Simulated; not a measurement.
# NaBI: what a guessed cell relaxes into

Aim: relax a trial structure of NaBI and see where it ends.

Method: DFT PBE, scalar-relativistic, plane waves, PAW.

### 1 The system as given

The structure is tetragonal, space group P4/nmm (No. 129). The conventional cell has a = 4.336 Å, b = 4.336 Å, c = 7.377 Å, α = 90.00°, β = 90.00°, γ = 90.00°. Around Na (site symmetry 4mm) lie 4 B at 2.50 Å and 5 I at 3.34 to 3.55 Å. Around B (site symmetry -4m2) lie 4 Na at 2.50 Å. I (site symmetry 4mm) is surrounded by 6 Na at 3.34 to 3.83 Å and 4 B at 3.37 Å.

Structure file:

```
CELL_PARAMETERS angstrom
4.33558 0.00000 0.00000
0.00000 4.33558 0.00000
0.00000 0.00000 7.37722
ATOMIC_POSITIONS crystal
Na 0.00000 0.50000 0.83067
Na 0.50000 0.00000 0.16933
B 0.50000 0.50000 0.00000
B 0.00000 0.00000 0.00000
I 0.50000 0.00000 0.65083
I 0.00000 0.50000 0.34917
```

A structure generator made this guess: species swapped into a database cell of BaIF (P4/nmm, No. 129), with Na on the Ba sites and B on the F sites. Lengths come from tabulated atomic sizes and are only a guess.

### 2 Probe: one point on a coarse mesh

File input.yaml:

```yaml
crystal:
  lattice:
    - [4.33557638, 0.0, 0.0]
    - [0.0, 4.33557638, 0.0]
    - [0.0, 0.0, 7.3772239]
  atoms:
    - { symbol: Na, position: [0.0, 0.5, 0.83067256] }
    - { symbol: Na, position: [0.5, 0.0, 0.16932744] }
    - { symbol: B, position: [0.5, 0.5, 0.0] }
    - { symbol: B, position: [0.0, 0.0, 0.0] }
    - { symbol: I, position: [0.5, 0.0, 0.6508261] }
    - { symbol: I, position: [0.0, 0.5, 0.3491739] }
basis:
  ecutwfc: 420
kpoints:
  mp_grid: { grid: [4, 4, 4] }
hamiltonian:
  xc: pbe
scf:
  occupations: { method: gaussian, width: 0.1 }
  lower_state_search: "off"
output:
  forces: true
  stress: true
  eigenvalues: true
```

Launch:

```bash
$ dft run input.yaml --threads 1 --pin off --max-ram 2048MiB --backend cpu --events-out ev --progress --plain --runs-dir out
```

Log (excerpt; [...] marks lines left out):

```text
Warning: RAYON_NUM_THREADS=1 ignored (pool sized by the plan → 1); use --threads N
[...]
Pseudopotentials: kind: paw
Pseudopotential: Na, paw, valence charge 9, recommended cutoff 420 eV (normal), Na.paw
Pseudopotential: B, paw, valence charge 3, recommended cutoff 420 eV (normal), B.paw
Pseudopotential: I, paw, valence charge 17, recommended cutoff 420 eV (normal), I.paw
Functional definition: PBE
[...]
Crystal: 6 atoms, lattice volume = 138.671 Å³
Basis set: ecut = 420 eV, 2705 PW (Γ), exchange–correlation on 60×60×100 points (8 copies of the dense FFT grid, shifted against one another)
Bands: 35, of which v1, the nominal top of the filled ones, is band 29 counted from 1 (28 counted from 0)
Symmetry: 16 space group operations
[...]
SCF converged after 9 iterations
Free energy (F): -18304.530379 eV
[...]
E sigma→0 (E₀):  -18304.521275 eV
Entropy (-TS):   -0.018208 eV (-3.035 meV/atom)
Fermi energy:    5.708770 eV
[...]
--- Forces (eV/Å), atoms counted from 1 ---
  atom   1  Na    -0.00000000     0.00000000    -1.30247773
  atom   2  Na     0.00000000     0.00000000     1.30247773
  atom   3  B      0.00000000     0.00000000     0.00000000
  atom   4  B     -0.00000000     0.00000000    -0.00000000
  atom   5  I     -0.00000000     0.00000000     0.64070186
  atom   6  I      0.00000000     0.00000000    -0.64070186
[...]
--- Stress (GPa, compression-positive) ---
        1.573110       0.000000       0.000000
        0.000000       1.573110       0.000000
        0.000000       0.000000       3.806035
  P = ⅓ Tr σ = 2.3174 GPa (23.174 kbar)
--- Band table (eV; the first three rows and the last of 18) ---
[...]
```

Run time: 5.9 s. Hardware: 1 thread of Arm Neoverse V1, shared host; peak memory 0.38 GiB.

Read-out: pressure 2.3 GPa, largest force 1.30 eV/Å, gap on this mesh none (metal). A cheap, loose relaxation comes first.

[end of part 1 of 3]
